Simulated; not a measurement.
# Nb2O5: where the electrons are, part 2 of 2

For Nb2O5 at its listed geometry, this session asks how the density differs from that of free atoms, which states sit where, how expansion changes the bonding charge, where a hole goes and how the functional moves the density.

DFT PBE, scalar-relativistic, plane waves, PAW.

### 7 The same cell with r2SCAN

Contents of input.yaml:

```yaml
crystal:
  lattice:
    - [0.0, 3.8588242912, 0.0]
    - [-0.0588419204, 0.0, 4.0181868313]
    - [6.50374274, -1.9294121456, 0.0]
  atoms:
    - { symbol: Nb, position: [0.85347898, 0.93193928, 0.70695796] }
    - { symbol: Nb, position: [0.14652102, 0.06806072, 0.29304204] }
    - { symbol: O, position: [0.850962, 0.48437345, 0.701924] }
    - { symbol: O, position: [0.149038, 0.51562655, 0.298076] }
    - { symbol: O, position: [0.0, 0.0, 0.0] }
    - { symbol: O, position: [0.68510162, 0.00543203, 0.37020324] }
    - { symbol: O, position: [0.31489838, 0.99456797, 0.62979676] }
basis:
  ecutwfc: 500
  fft_grid_basis: typed
kpoints:
  mp_grid: { grid: [8, 6, 8] }
hamiltonian:
  xc: r2scan
scf:
  occupations: { method: gaussian, width: 0.05 }
output:
  forces: true
  stress: true
  eigenvalues: true
  bader: true
  write_density: true
  volumetric_format: npy
```

Started as:

```bash
dft run input.yaml --threads 2 --pin off --max-ram 4096MiB --backend cpu --events-out ev --progress --plain --runs-dir out
```

What it wrote:

```text
Warning: RAYON_NUM_THREADS=2 ignored (pool sized by the plan → 2); use --threads N
Engine: dft, x86_64-unknown-linux-gnu
Pseudopotentials: kind: paw
Pseudopotential: Nb, paw, valence charge 13, recommended cutoff 500 eV (meta_gga), Nb.paw
Pseudopotential: O, paw, valence charge 6, recommended cutoff 500 eV (meta_gga), O.paw
Functional definition: r2SCAN
  parameter k0 = 0.174
  parameter k1 = 0.065
  parameter a1 = 4.9479
  exchange = r2scan_x(k0 = k0, k1 = k1, a1 = a1)
  correlation = r2scan_c
Crystal: 7 atoms, lattice volume = 100.844 Å³
Basis set: ecut = 500 eV, 2557 PW (Γ), exchange–correlation on 120×120×200 points (64 copies of the dense FFT grid, shifted against one another)
Bands: 35, of which v1, the nominal top of the filled ones, is band 28 counted from 1 (27 counted from 0)
Symmetry: 4 space group operations
Space group: C2/m (ITA 12), of the structure as read, at distance tolerance 4.7e-5 Å
k-points: 114 of 384
Non-local potential: Nb, projectors of the file, l = 0: 3, l = 1: 2, l = 2: 2, l = 3: 1
Non-local potential: O, projectors of the file, l = 0: 2, l = 1: 2, l = 2: 1
PAW form: soft (Blöchl's): semilocal exchange-correlation on the pseudo side does not see the compensation charge
PAW frozen core: Nb, regenerated for the run's functional (the file was generated under x = pbe(κ = 0.804, μ = 0.2195149727645171), c = pbe(β = 0.06672455060314922))
PAW frozen core: O, regenerated for the run's functional (the file was generated under x = pbe(κ = 0.804, μ = 0.2195149727645171), c = pbe(β = 0.06672455060314922))
PAW one-centre angular grid: Nb, 590 points (default); XC on 160 Gauss nodes
PAW one-centre angular grid: O, 302 points (default); XC on 160 Gauss nodes
Initial density: superposition of atomic densities (neutral atoms: chi_scale 0, normalization atom), corrected by the library's trained network
Initial wavefunctions: pseudopotential atomic-orbital guess
Functional: x = r2scan, c = r2scan; τ floored in thin density (d = 2e-4 eV/Å³)
SCF iter   1: F=—  HF=-11977.298460 eV  |F-HF|=—  |Δ(HF+E_count)|=         —  Δρ=1.69e-2  dr2=3.94e-1  dr2_τ=4.95e-1  ethr=1.77e-3  ⟨swp⟩=6.2  Hψ=15939  notcnv=0  defer=1
preconditioner: auto → Resta (q_TF=auto, 2.474 Å⁻¹)  ε∞=5.2  [insulator: Δε(μ)=2.952 eV  Ē_g=11.466 eV  σ=0.050 eV  W_gap=1.00  n_scr=28 (ndim 8)  ℏωp=23.4 eV  f_vac=0.165  D(μ)=0.00/eV (n_scr^D=0)  ε∞_Penn≈5.2]
SCF iter   2: F=—  HF=-11977.283282 eV  |F-HF|=—  |Δ(HF+E_count)|=   1.52e-2  Δρ=8.67e-3  dr2=3.14e-2  dr2_τ=2.63e-2  ethr=7.03e-4  ⟨swp⟩=2.7  Hψ=7617  notcnv=0  defer=143
SCF iter   3: F=—  HF=-11977.279512 eV  |F-HF|=—  |Δ(HF+E_count)|=   3.77e-3  Δρ=3.28e-3  dr2=7.13e-3  dr2_τ=6.59e-4  ethr=5.61e-5  ⟨swp⟩=2.0  Hψ=6576  notcnv=0  defer=29
automatic band count: iteration 3 solves 34 bands in place of 35: the levels show a gap, and the empty bands left out lie too high to hold charge; the band table lists the bands solved (type scf.n_extra_bands for more)
SCF iter   4: F=—  HF=-11977.279009 eV  |F-HF|=—  |Δ(HF+E_count)|=   5.03e-4  Δρ=1.32e-3  dr2=1.20e-3  dr2_τ=1.70e-4  ethr=1.27e-5  ⟨swp⟩=2.7  Hψ=7083  notcnv=0  defer=29
SCF iter   5: F=—  HF=-11977.278968 eV  |F-HF|=—  |Δ(HF+E_count)|=   4.14e-5  Δρ=3.28e-4  dr2=9.40e-5  dr2_τ=1.36e-5  ethr=2.15e-6  ⟨swp⟩=2.0  Hψ=5682  notcnv=0  defer=29
SCF iter   6: F=—  HF=-11977.279018 eV  |F-HF|=—  |Δ(HF+E_count)|=   5.00e-5  Δρ=1.02e-4  dr2=1.70e-5  dr2_τ=1.37e-6  ethr=1.68e-7  ⟨swp⟩=2.8  Hψ=7262  notcnv=0  defer=29
SCF iter   7: F=—  HF=-11977.279021 eV  |F-HF|=—  |Δ(HF+E_count)|=   3.60e-6  Δρ=6.52e-5  dr2=4.51e-6  dr2_τ=5.02e-7  ethr=3.03e-8  ⟨swp⟩=2.0  Hψ=5839  notcnv=0  defer=29
SCF iter   8: F=—  HF=-11977.279022 eV  |F-HF|=—  |Δ(HF+E_count)|=   5.18e-7  Δρ=2.08e-5  dr2=5.94e-7  dr2_τ=7.17e-8  ethr=8.05e-9  ⟨swp⟩=2.0  Hψ=6029  notcnv=0  defer=29
SCF iter   9: F=-11977.279022 eV  HF=-11977.279022 eV  |F-HF|=9.45e-8  |Δ(HF+E_count)|=   3.12e-7  Δρ=4.57e-6  dr2=4.10e-8  dr2_τ=1.83e-9  ethr=1.79e-10  ⟨swp⟩=5.4  Hψ=13440  notcnv=0
SCF 1 converged in 9 iterations: F = -11977.279022 eV  dr2 = 4.10e-8
SCF converged after 9 iterations
Free energy (F): -11977.279022 eV
Harris-Foulkes:  -11977.279022 eV  (|F-HF|=9.45e-8)
Internal energy: -11977.279022 eV  (E = F + TS)
E sigma→0 (E₀):  -11977.279022 eV
Fermi energy:    6.938775 eV
--- Per-component energies (eV) ---
  E_band       = -550.849202
  E_kinetic    = 1658.850288
  E_local      = -4762.294013  (includes V_loc(G=0)·N_el)
  E_nonlocal   = 464.155372
  E_hartree    = 1709.094482
  E_xc         = -704.113971
  E_vxc        = -998.685184  (∫ρ·V_xc dr)
  E_paw        = -6975.856757  (= ΣΔE_a)
  E_vpaw       = -394.996666  (= ΣTr[D̂ρ^β])
  E_aug_tail   = 0.005222  (compensation charges beyond the density's cutoff)
  E_vtau       = 63.920097  (kinetic-family band-sum trace: ∫τ·v_τ [+ j·A + Jᵃ·Aᵃ] dr)
  E_ewald      = -3366.575079
  E_core_change = -0.544566  (= ΣΔE_core)
  E_smearing   = -0.000000  (= −TS)
  E_closure    = -0.000000  (closes the sum)
  Σ components = -11977.279022   (vs F -11977.279022, Δ=0.00e0)
--- Forces (eV/Å), atoms counted from 1 ---
  atom   1  Nb     0.10511189     0.00000000    -0.49147981
  atom   2  Nb    -0.10511189     0.00000000     0.49147981
  atom   3  O      0.02236509     0.00000000     0.75215811
  atom   4  O     -0.02236509     0.00000000    -0.75215811
  atom   5  O      0.00000000     0.00000000     0.00000000
  atom   6  O     -0.00623167     0.00000000     0.06364618
  atom   7  O      0.00623167     0.00000000    -0.06364618
  max |Σ_I F_I| component: 1.04e-17 eV/Å
--- Stress (GPa, compression-positive) ---
       -5.477045       0.000000      -0.015652
        0.000000      -4.917417       0.000000
       -0.015651       0.000000      -7.567604
  P = ⅓ Tr σ = -5.9874 GPa (-59.874 kbar)
--- Band table (eV; the first three rows and the last of 114) ---
  k-point 0: bands = ["-50.9504", "-50.9290", "-26.5455", "-26.3572", "-26.3462", "-26.2933", "-26.2280", "-26.2246", "-13.0778", "-12.5128", "-11.8316", "-11.7515", "-11.7031", "1.0590", "1.1286", "1.1938", "2.8408", "2.8642", "3.3295", "3.5594", "3.7505", "3.8940", "4.1645", "4.2423", "4.4992", "4.5343", "4.7285", "4.8569", "8.4717", "8.7985", "9.0841", "10.3046", "10.5223", "11.1598"]
  k-point 1: bands = ["-50.9501", "-50.9292", "-26.5351", "-26.3577", "-26.3465", "-26.2940", "-26.2350", "-26.2273", "-13.0601", "-12.5158", "-11.8523", "-11.7590", "-11.6885", "0.7261", "1.1026", "1.5719", "2.8573", "2.9250", "3.2991", "3.5112", "3.8016", "3.8685", "4.1820", "4.2463", "4.4995", "4.5364", "4.7020", "4.8426", "8.4251", "8.8448", "9.0457", "10.3415", "10.4536", "11.2059"]
  k-point 2: bands = ["-50.9494", "-50.9300", "-26.5059", "-26.3613", "-26.3460", "-26.2954", "-26.2630", "-26.2259", "-13.0145", "-12.5245", "-11.9016", "-11.7635", "-11.6688", "0.4211", "1.0444", "1.9960", "2.8986", "3.0816", "3.2283", "3.4155", "3.7943", "3.8978", "4.2299", "4.2545", "4.5001", "4.5403", "4.6299", "4.8091", "8.3371", "8.9335", "8.9550", "10.3115", "10.4331", "11.2914"]
  k-point 113: bands = ["-50.9347", "-50.9325", "-26.5374", "-26.5031", "-26.4755", "-26.4620", "-26.3298", "-26.2515", "-12.1749", "-11.8803", "-11.6076", "-10.7001", "-10.6879", "0.4266", "0.5161", "0.7225", "0.8573", "1.2002", "1.2374", "1.4039", "2.0785", "2.2486", "3.3408", "3.4255", "3.8183", "5.2017", "5.5410", "5.6061", "8.9055", "10.1946", "10.7575", "11.1925", "11.6002", "11.6975"]
--- Bader charges: 7 sites ---
  site symbol  charge [e]  shift [e]
     0     Nb      2.8736     0.0053
     1     Nb      2.8736     0.0053
     2      O     -1.0749     0.0034
     3      O     -1.0749     0.0034
     4      O     -1.1446     0.0023
     5      O     -1.2264     0.0008
     6      O     -1.2264     0.0008
  estimated error of the sums over rays = 4.3e-4 e
```

Wall time 55 s (2 threads of Intel Xeon Platinum 8375C at 2.90GHz (Ice Lake), shared host); peak memory 0.83 GiB.

Density with r2SCAN less that of the base run, valid outside the PAW spheres.

The difference in a lattice plane of the grid's cell (edges 4.02 and 6.78 Å, at 0.147 of the third edge), which holds Nb and O.

Values in 10⁻³ e/Å³, 12 rows by 8 columns:
```
  4.62   2.66  -0.09  -0.11   0.01  -0.47  -0.84   2.11
 -6.44  -3.61  -1.40   0.31   1.51  -0.14  -3.44  -5.95
 -7.89  -4.87  -2.29   1.05   2.95   0.30  -5.46  -8.11
 12.58   3.51  -1.32  -0.05   1.25  -0.94  -3.64   1.95
 18.99   8.43   0.66  -0.04   0.27  -0.29   0.81  10.33
  3.86  -0.60  -2.20  -0.42   0.47  -0.11  -0.73   2.05
 -8.42  -6.02  -8.19   2.95   8.71   4.57  -2.37  -8.61
-21.36 -26.29  -6.74  19.39 -28.20  15.96  -0.40  -2.58
-21.24 -22.49  -7.69  17.55  -8.71  17.01  -1.98  -3.23
 -9.75 -11.83 -10.01   1.27   5.76   2.47  -3.82  -8.88
 15.80   6  -0.91  -0.87   0.03  -0.32   0.22   6.45
 15.76  11.28   1.89  -0.06   0.27  -0.06   1.89  11.28
```
Columns run along the first of these edges and rows up along the second, over one cell in 8 and 12 even steps from the bottom left corner. Atoms in the plane (fractional): Nb at (0.07, 0.29), O at (0.52, 0.30).

*How does the change of level move the electrons?*

- r2SCAN has more density at the edge of the O core regions (up to 0.02 e/Å³) and less at the edge of the Nb core regions (by 0.01 e/Å³).
- Bader charges are Nb +2.75 and O −1.18 to −1.03 e with PBE and Nb +2.87 and O −1.23 to −1.07 e with r2SCAN.
- The gap on the mesh is 2.20 eV with PBE and 2.60 eV with r2SCAN.

### 8 What came out

This closing draws on all 2 parts.

| quantity | value |
| --- | --- |
| gap on the mesh | 2.20 eV |
| pressure | -2.1 GPa |
| Bader charges | Nb +2.75, O -1.18 to -1.03 e |
| the top of the valence band | O 2p (over 95 %) |
| the bottom of the conduction band | Nb 4d (85 %) and O 2p (10 %) |
| at 106 % volume | -11.8 GPa, gap 2.04 eV, Bader Nb +2.73, O -1.17 to -1.02 e |
| with r2SCAN | gap 2.60 eV, -6.0 GPa, 55 s against 50 s |

**Reading.** Nb–O (1.80 Å): Δρ is +0.06 e/Å³ at the midpoint. Nb–O (1.92 Å): Δρ is +0.03 e/Å³ at the midpoint, so little bond charge builds up halfway. Nb–O goes from 1.80 to 1.83 Å with the volume, and the deformation density at its midpoint from +0.06 to +0.07 e/Å³. In space (atomic cells sized by Bader volumes, not orbital character) the change of density that the hole brings, screening included, divides as O about 85 % and Nb about 15 %; this need not match the band edge's orbital character. r2SCAN has more density at the edge of the O core regions (up to 0.02 e/Å³) and less at the edge of the Nb core regions (by 0.01 e/Å³). Spin polarisation is off in the runs that give these values; a magnetic solution could lie lower.

The gaps are Kohn-Sham values of a semilocal functional, not quasiparticle or optical gaps. Such gaps usually fall short of the measured ones.
